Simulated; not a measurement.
# Ta2Co: magnetic states, part 2 of 2

This session on Ta2Co sets out to find which magnetic order is lowest.

DFT PBE, scalar-relativistic, plane waves, PAW.

**4. Start: antiferromagnetic in the cell, signs +-**

Contents of input.yaml:

```yaml
crystal:
  lattice:
    - [-3.0421390431, 3.0421390431, 2.4827621954]
    - [3.0421390431, -3.0421390431, 2.4827621954]
    - [3.0421390431, 3.0421390431, -2.4827621954]
  atoms:
    - { symbol: Ta, position: [0.1613538462, 0.6613538462, 0.8227076925] }
    - { symbol: Ta, position: [0.6613538462, 0.8386461538, 0.5] }
    - { symbol: Ta, position: [0.3386461538, 0.1613538462, 0.5] }
    - { symbol: Ta, position: [0.8386461538, 0.3386461538, 0.1772923075] }
    - { symbol: Co, position: [0.75, 0.75, 0.0], spin: 3.0 }
    - { symbol: Co, position: [0.25, 0.25, 0.0], spin: -3.0 }
basis:
  ecutwfc: 420
kpoints:
  mp_grid: { grid: [10, 10, 10] }
hamiltonian:
  xc: pbe
scf:
  occupations: { method: gaussian, width: 0.1 }
  lower_state_search: "off"
output:
  forces: true
  stress: true
  eigenvalues: true
  populations: true
magnetization:
  spin_polarized: true
```

Command:

```
$ dft run input.yaml --threads 1 --pin off --max-ram 2560MiB --backend cpu --events-out ev --progress --plain --runs-dir out
```

Standard output:

```text
Warning: RAYON_NUM_THREADS=1 ignored (pool sized by the plan → 1); use --threads N
Engine: dft, x86_64-unknown-linux-gnu
Pseudopotentials: kind: paw
Pseudopotential: Ta, paw, valence charge 13, recommended cutoff 420 eV (normal), Ta.paw
Pseudopotential: Co, paw, valence charge 17, recommended cutoff 420 eV (normal), Co.paw
Functional definition: PBE
  parameter kappa = 0.804
  parameter beta = 0.06672455060314922
  exchange = pbe_x(kappa = kappa, mu = beta*pi^2/3)
  correlation = pbe_c(beta = beta)
Crystal: 6 atoms, lattice volume = 91.908 Å³
Basis set: ecut = 420 eV, 1801 PW (Γ), exchange–correlation on 72×72×72 points (8 copies of the dense FFT grid, shifted against one another)
Bands: 56, of which v1, the nominal top of the filled ones, is band 43 counted from 1 (42 counted from 0)
Symmetry: 8 space group operations
Space group: I422 (ITA 97), of the structure as read, at distance tolerance 4.5e-5 Å
Magnetic group: BNS 140.549 (UNI 1209), of the structure as read, at distance tolerance 4.5e-5 Å
k-points: 102 of 1000 (time reversal used)
Non-local potential: Ta, projectors of the file, l = 0: 3, l = 1: 2, l = 2: 2, l = 3: 1
Non-local potential: Co, projectors of the file, l = 0: 3, l = 1: 2, l = 2: 3, l = 3: 1
PAW form: soft (Blöchl's): semilocal exchange-correlation on the pseudo side does not see the compensation charge
PAW one-centre angular grid: Ta, 590 points (default); XC on 64 Gauss nodes
PAW one-centre angular grid: Co, 590 points (default); XC on 64 Gauss nodes
Initial density: superposition of atomic densities (chi_scale 0.1, normalization cell)
Starting moments: Σ|m| = 6 μB on 2 of 6 sites
Starting magnetic order: antiferromagnet; an inversion exchanges its spin sublattices: spin-degenerate at every k-point
Initial wavefunctions: pseudopotential atomic-orbital guess
Functional: x = pbe(κ = 0.804, μ = 0.2195149727645171), c = pbe(β = 0.06672455060314922)
SCF iter   1: F=—  HF=-49983.398629 eV  |F-HF|=—  |Δ(HF+E_count)|=         —  Δρ=1.41e-1 (↑1.41e-1 ↓1.41e-1)  dr2=1.96e1  dr2_m=1.38e1  M=-0.000 μB ∫|m|=2.134 μB  β_m=0.30  ethr=3.10e-3  ⟨swp⟩=5.2  Hψ=36473  notcnv=0  defer=112
preconditioner: auto → Kerker (q_TF=auto, 2.698 Å⁻¹)  [metal: Δε(μ)=0.006 eV  Ē_g=6.099 eV  σ=0.100 eV  W_gap=0.03  n_scr=34 (ndim 8)  ℏωp=23.9 eV  f_vac=0.000  D(μ)=5.87/eV (n_scr^D=70)]
spin=Collinear: Kerker preconditioning applied to the charge; magnetization (m = ρ↑ − ρ↓) channel mixes plain (no charge-response kernel on spin).
SCF iter   2: F=—  HF=-49982.364612 eV  |F-HF|=—  |Δ(HF+E_count)|=    1.03e0  Δρ=1.07e-1 (↑1.07e-1 ↓1.07e-1)  dr2=8.06e0  dr2_m=6.21e0  M=0.000 μB ∫|m|=3.529 μB  β_m=0.30  ethr=3.10e-3  ⟨swp⟩=3.0  Hψ=19298  notcnv=0  defer=1180
SCF iter   3: F=—  HF=-49981.689576 eV  |F-HF|=—  |Δ(HF+E_count)|=   6.75e-1  Δρ=1.12e-1 (↑1.12e-1 ↓1.12e-1)  dr2=3.95e0  dr2_m=1.02e1  M=-0.000 μB ∫|m|=2.794 μB  β_m=0.30  ethr=3.10e-3  ⟨swp⟩=2.0  Hψ=17563  notcnv=0  defer=1180
Mixer restart at iter 3: flushing history
spin-set hold released at iteration 3 (the charge has settled, or the pull on large starting moments outlasts its swing): the magnetisation degrees of freedom join the quasi-Newton model from the next iteration; the mixer history was flushed
SCF iter   4: F=—  HF=-49981.973630 eV  |F-HF|=—  |Δ(HF+E_count)|=   2.84e-1  Δρ=8.24e-2 (↑8.24e-2 ↓8.23e-2)  dr2=1.19e0  dr2_m=5.32e0  M=0.000 μB ∫|m|=2.767 μB  β_m=0.62  ethr=3.10e-3  ⟨swp⟩=2.0  Hψ=13996  notcnv=0  defer=1186
SCF iter   5: F=—  HF=-49986.065053 eV  |F-HF|=—  |Δ(HF+E_count)|=    4.09e0  Δρ=1.47e-1 (↑1.47e-1 ↓1.47e-1)  dr2=4.70e1  dr2_m=4.68e0  M=-0.000 μB ∫|m|=1.080 μB  β_m=0.27  ethr=1.39e-3  ⟨swp⟩=3.1  Hψ=26353  notcnv=0  defer=1186  recentre
SCF iter   6: F=—  HF=-49982.524966 eV  |F-HF|=—  |Δ(HF+E_count)|=    3.54e0  Δρ=4.34e-2 (↑4.34e-2 ↓4.33e-2)  dr2=3.35e-1  dr2_m=1.43e0  M=0.000 μB ∫|m|=1.843 μB  β_m=0.48  ethr=1.39e-3  ⟨swp⟩=3.0  Hψ=25096  notcnv=0  defer=1128
SCF iter   7: F=—  HF=-49982.850038 eV  |F-HF|=—  |Δ(HF+E_count)|=   3.25e-1  Δρ=8.84e-3 (↑8.67e-3 ↓8.84e-3)  dr2=2.32e-1  dr2_m=2.82e-2  M=-0.000 μB ∫|m|=0.443 μB  β_m=0.74  ethr=3.89e-4  ⟨swp⟩=2.1  Hψ=23379  notcnv=0  defer=1134
SCF iter   8: F=—  HF=-49982.806998 eV  |F-HF|=—  |Δ(HF+E_count)|=   4.30e-2  Δρ=1.82e-2 (↑1.26e-2 ↓1.82e-2)  dr2=9.17e-2  dr2_m=1.70e-1  M=-0.004 μB ∫|m|=0.610 μB  β_m=0.72  ethr=2.70e-4  ⟨swp⟩=2.0  Hψ=15676  notcnv=0  defer=1134
SCF iter   9: F=—  HF=-49982.861945 eV  |F-HF|=—  |Δ(HF+E_count)|=   5.49e-2  Δρ=1.73e-2 (↑1.73e-2 ↓7.90e-3)  dr2=4.23e-1  dr2_m=2.78e-2  M=0.005 μB ∫|m|=0.234 μB  β_m=0.46  ethr=1.07e-4  ⟨swp⟩=2.0  Hψ=13338  notcnv=0  defer=1134
SCF iter  10: F=—  HF=-49982.852152 eV  |F-HF|=—  |Δ(HF+E_count)|=   9.79e-3  Δρ=5.84e-3 (↑5.84e-3 ↓5.22e-3)  dr2=9.08e-2  dr2_m=9.11e-4  M=-0.000 μB ∫|m|=0.039 μB  β_m=0.73  ethr=1.07e-4  ⟨swp⟩=1.8  Hψ=13384  notcnv=0  defer=1134
SCF iter  11: F=—  HF=-49982.847252 eV  |F-HF|=—  |Δ(HF+E_count)|=   4.90e-3  Δρ=1.32e-3 (↑1.32e-3 ↓1.28e-3)  dr2=6.78e-4  dr2_m=1.15e-3  M=-0.000 μB ∫|m|=0.075 μB  β_m=0.69  ethr=1.06e-4  ⟨swp⟩=1.2  Hψ=10748  notcnv=0  defer=1134
SCF iter  12: F=—  HF=-49982.847748 eV  |F-HF|=—  |Δ(HF+E_count)|=   4.96e-4  Δρ=9.59e-4 (↑9.25e-4 ↓9.59e-4)  dr2=2.33e-3  dr2_m=1.58e-4  M=-0.000 μB ∫|m|=0.029 μB  β_m=0.69  ethr=7.88e-7  ⟨swp⟩=2.0  Hψ=19411  notcnv=0  defer=1134
SCF iter  13: F=—  HF=-49982.847723 eV  |F-HF|=—  |Δ(HF+E_count)|=   2.49e-5  Δρ=3.65e-4 (↑3.32e-4 ↓3.65e-4)  dr2=3.65e-4  dr2_m=9.53e-6  M=-0.000 μB ∫|m|=0.008 μB  β_m=0.84  ethr=7.88e-7  ⟨swp⟩=2.0  Hψ=12498  notcnv=0  defer=1134
SCF iter  14: F=—  HF=-49982.847711 eV  |F-HF|=—  |Δ(HF+E_count)|=   1.21e-5  Δρ=3.90e-5 (↑2.72e-5 ↓3.90e-5)  dr2=3.57e-6  dr2_m=9.58e-8  M=-0.000 μB ∫|m|=0.001 μB  β_m=0.92  ethr=4.24e-7  ⟨swp⟩=1.2  Hψ=10383  notcnv=0  defer=1134
SCF iter  15: F=—  HF=-49982.847712 eV  |F-HF|=—  |Δ(HF+E_count)|=   8.06e-7  Δρ=1.81e-5 (↑1.81e-5 ↓1.18e-5)  dr2=6.46e-7  dr2_m=1.13e-8  M=-0.000 μB ∫|m|=0.000 μB  β_m=0.96  ethr=4.15e-9  ⟨swp⟩=2.0  Hψ=14441  notcnv=0  defer=1134
SCF iter  16: F=—  HF=-49982.847712 eV  |F-HF|=—  |Δ(HF+E_count)|=   8.19e-9  Δρ=1.10e-5 (↑8.48e-6 ↓1.10e-5)  dr2=2.91e-7  dr2_m=1.66e-9  M=-0.000 μB ∫|m|=0.000 μB  β_m=0.85  ethr=7.51e-10  ⟨swp⟩=2.0  Hψ=12680  notcnv=0  defer=1134
iter 17 did not close the SCF: its close was put off for a magnetic moment that had not settled (scf_convergence_deferred on its scf_iter line)
SCF iter  17: F=-49982.847712 eV  HF=-49982.847712 eV  |F-HF|=2.97e-8  |Δ(HF+E_count)|=   1.51e-8  Δρ=3.92e-6 (↑2.25e-6 ↓3.92e-6)  dr2=3.19e-8  dr2_m=7.18e-10  M=-0.000 μB ∫|m|=0.000 μB  β_m=0.93  ethr=1.16e-10  ⟨swp⟩=9.2  Hψ=43510  notcnv=0
iter 18 did not close the SCF: its close was put off for a magnetic moment that had not settled (scf_convergence_deferred on its scf_iter line)
SCF iter  18: F=-49982.847712 eV  HF=-49982.847712 eV  |F-HF|=1.96e-8  |Δ(HF+E_count)|=  5.31e-10  Δρ=3.05e-6 (↑2.14e-6 ↓3.05e-6)  dr2=2.05e-8  dr2_m=1.78e-10  M=-0.000 μB ∫|m|=0.000 μB  β_m=0.81  ethr=3.71e-11  ⟨swp⟩=1.1  Hψ=22547  notcnv=0
SCF iter  19: F=-49982.847712 eV  HF=-49982.847712 eV  |F-HF|=1.27e-9  |Δ(HF+E_count)|=   1.06e-9  Δρ=7.71e-7 (↑7.71e-7 ↓6.03e-7)  dr2=1.36e-9  dr2_m=2.86e-11  M=0.000 μB ∫|m|=0.000 μB  ethr=2.38e-11  ⟨swp⟩=1.5  Hψ=23506  notcnv=0
WARN: the starting moments were not kept: the SCF closed with an absolute magnetisation of 1.0e-5 μB, where they sum to 6 μB in size (2 sites). That is at most 0.1 of that sum. Measured as dr2_m measures the in/out step, that magnetisation stands 5.6e-11 eV from none, at or under the dr2_threshold of 1.0e-7 eV: it is no larger than a step whose dr2_m would equal this threshold. The system may hold no moment; this SCF shows only that its start led to no more than that. To try another start: raise the starting moments (crystal.atoms[].spin, magnetization.per_species, magnetization.initial_magnetization, or on a non-collinear deck that types none of these the spinor_matrix: blocks that start its atoms; where the total moment is fixed, keep their sum and leave initial_magnetization as it is; typed ones take the place of any that the run laid by itself, positive ones on a crystal's lanthanoids without a Hubbard term where scf.initial_density.shell_occupations: [] is typed) or, if the notice of its spin-set hold's release reads "site moments contracting" or "site moments show no strong build", lengthen the hold (scf.mixing.spin_hold: { on: { confirm: 4 } }). Each may lead to a state that holds a moment. A second SCF, from the converged charge density, with the starting moments and any scf.initial_density.shell_occupations laid on it anew, would have followed, and was not run: the deck does not ask for one (magnetization.retry_lost_moments is false, the default). To let it run, set magnetization.retry_lost_moments: true and run the deck again, where that key's refused combinations let it; where memory then withholds it, that run's warning says so.
SCF 1 converged in 19 iterations: F = -49982.847712 eV  dr2 = 1.36e-9
SCF converged after 19 iterations
Magnetization: 0.0000 μB (43.0000 up, 43.0000 down)
Absolute magnetization: 0.0000 μB (∫|ρ↑−ρ↓|, with the PAW one-centre terms)
Spin contamination: 0.0000 ħ² per cell (⟨S²⟩ above its minimum at these occupations)
Per-site moments (μB) at R_I (Å): [(6.268766841737566e-7, 1.071716298179761), (6.268766842692609e-7, 1.071716298179761), (6.268766843990234e-7, 1.071716298179761), (6.268766842054886e-7, 1.071716298179761), (-4.153517782579665e-6, 1.0241394056024997), (-7.441402498663411e-7, 1.0241394056024997)]
Free energy (F): -49982.847712 eV
Harris-Foulkes:  -49982.847712 eV  (|F-HF|=1.27e-9)
Internal energy: -49982.824612 eV  (E = F + TS)
E sigma→0 (E₀):  -49982.836162 eV
Entropy (-TS):   -0.023099 eV (-3.850 meV/atom)
Fermi energy:    19.296064 eV
--- Per-component energies (eV) ---
  E_band       = -867.386205
  E_kinetic    = 2381.780508
  E_local      = -9196.366290  (includes V_loc(G=0)·N_el)
  E_nonlocal   = 957.443389
  E_hartree    = 3824.695858
  E_xc         = -1196.078498
  E_vxc        = -1232.231688  (∫ρ·V_xc dr)
  E_paw        = -36614.555971  (= ΣΔE_a)
  E_vpaw       = -1427.404495  (= ΣTr[D̂ρ^β])
  E_aug_tail   = 0.000780  (compensation charges beyond the density's cutoff)
  E_ewald      = -10139.744388
  E_smearing   = -0.023099  (= −TS)
  E_closure    = -0.000000  (closes the sum)
  Σ components = -49982.847712   (vs F -49982.847712, Δ=0.00e0)
--- Forces (eV/Å), atoms counted from 1 ---
  atom   1  Ta    -0.05561548    -0.05561548     0.00000000
  atom   2  Ta     0.05561548    -0.05561548     0.00000000
  atom   3  Ta    -0.05561548     0.05561548     0.00000000
  atom   4  Ta     0.05561548     0.05561548     0.00000000
  atom   5  Co    -0.00000000     0.00000000    -0.00000000
  atom   6  Co     0.00000000     0.00000000     0.00000000
  max |Σ_I F_I| component: 1.39e-17 eV/Å
--- Stress (GPa, compression-positive) ---
        4.266601       0.000000       0.000000
        0.000000       4.266601       0.000000
        0.000000       0.000000       3.263713
  P = ⅓ Tr σ = 3.9323 GPa (39.323 kbar)
--- Band table (eV; the first three rows and the last of 204) ---
  k-point 0 ↑: bands = ["-75.6195", "-75.6004", "-48.2082", "-48.1606", "-48.1083", "-48.1083", "-39.0628", "-38.8815", "-38.8680", "-38.8680", "-38.8488", "-38.8488", "-15.0472", "-14.9633", "-14.8771", "-14.8771", "-14.8037", "-14.8037", "-14.6635", "-14.6270", "-14.5813", "-14.3128", "-14.3073", "-14.3073", "10.8086", "14.9371", "15.1304", "15.4802", "15.4802", "16.3216", "16.5199", "17.2542", "17.3536", "17.6332", "17.6665", "17.6665", "18.0610", "18.0610", "18.4542", "18.7501", "18.7501", "19.0179", "19.1309", "19.1309", "19.7700", "20.2954", "20.3808", "20.6607", "20.9293", "21.3212", "21.3212", "23.7861", "24.0674", "24.0674", "24.3008", "25.8268"]
  k-point 1 ↑: bands = ["-75.6196", "-75.6003", "-48.2065", "-48.1605", "-48.1101", "-48.1083", "-39.0627", "-38.8815", "-38.8680", "-38.8677", "-38.8488", "-38.8488", "-15.0383", "-14.9764", "-14.8930", "-14.8778", "-14.8023", "-14.7834", "-14.6576", "-14.6070", "-14.5885", "-14.3257", "-14.3163", "-14.3078", "10.9294", "14.9666", "14.9965", "15.5539", "15.6090", "16.1589", "16.5282", "16.9347", "17.2277", "17.6138", "17.6722", "18.0621", "18.0689", "18.1289", "18.3882", "18.6443", "18.6580", "19.0588", "19.0599", "19.1099", "19.7601", "20.3090", "20.4758", "20.6960", "21.0402", "21.3060", "21.3066", "23.8111", "23.9127", "24.1748", "24.3550", "26.0435"]
  k-point 2 ↑: bands = ["-75.6196", "-75.6003", "-48.2021", "-48.1599", "-48.1155", "-48.1084", "-39.0625", "-38.8815", "-38.8681", "-38.8671", "-38.8488", "-38.8487", "-15.0130", "-14.9972", "-14.9271", "-14.8796", "-14.7960", "-14.7451", "-14.6460", "-14.6054", "-14.5607", "-14.3745", "-14.3271", "-14.3096", "11.2819", "14.7347", "15.1640", "15.7052", "15.7596", "15.7869", "16.4536", "16.5711", "17.1647", "17.4027", "17.6251", "18.0844", "18.1255", "18.2800", "18.3690", "18.5944", "18.6738", "18.8501", "19.0676", "19.1021", "19.6965", "20.3437", "20.6575", "20.9069", "21.2737", "21.2874", "21.3556", "23.5610", "23.8735", "24.3642", "24.4921", "25.6220"]
  k-point 101 ↓: bands = ["-75.6196", "-75.6002", "-48.1493", "-48.1493", "-48.1476", "-48.1420", "-39.0608", "-38.8816", "-38.8656", "-38.8656", "-38.8484", "-38.8484", "-15.1385", "-15.0462", "-14.8910", "-14.7406", "-14.7158", "-14.7158", "-14.7026", "-14.5256", "-14.4613", "-14.4613", "-14.4090", "-14.4090", "14.6826", "14.6826", "14.8078", "14.8102", "15.1892", "16.3634", "16.3634", "16.6801", "16.7075", "16.7710", "16.9012", "17.3054", "17.5449", "17.5449", "17.8776", "18.0051", "18.6870", "18.8266", "18.8266", "20.3151", "20.4594", "20.4594", "20.6636", "21.3161", "21.9755", "21.9755", "21.9884", "22.4330", "23.5277", "23.7617", "23.9480", "23.9480"]
--- Löwdin populations: 6 sites ---
  site symbol       q [e]    m [muB]
     0     Ta     12.9262     0.0000
     1     Ta     12.9262     0.0000
     2     Ta     12.9262     0.0000
     3     Ta     12.9262     0.0000
     4     Co     16.7547    -0.0000
     5     Co     16.7547    -0.0000
  spilling = 0.009135 (of n_electrons = 86.000000)
```

Wall time 2.5 min (1 thread of Intel Xeon at 2.60GHz (Ice Lake), shared host); peak memory 0.96 GiB.

Read-out: -8330.4727 eV/atom at zero smearing, pressure 3.93 GPa, largest force 0.079 eV/Å and no gap on the mesh. The moments have vanished. The log warns that the starting moments were lost.

**5. Which state is lowest**

All runs keep the base geometry. Signs run over the atoms with starting moments. Energies are extrapolated to zero smearing. Site moments are spin moments in atom-centred spheres that scale with the neighbour distance.

```tsv
start	ends	energy above the lowest (meV/atom)	site moments (μB)	gap on the mesh (eV)	pressure (GPa)	CPU time
no spin	non-magnetic (imposed)	0.00	none	metal	3.9	26 s
large parallel starting moments	non-magnetic	0.00	none over 0.05	metal	3.9	98 s
antiferromagnetic in the cell, signs +-	non-magnetic	0.00	none over 0.05	metal	3.9	2.5 min
```

**6. Results**

What follows sums up all 2 parts.

| quantity | value |
| --- | --- |
| magnetic state | non-magnetic from all starts in the table |

What this shows: No start in the table keeps a moment. The runs treat Ta without spin-orbit coupling.
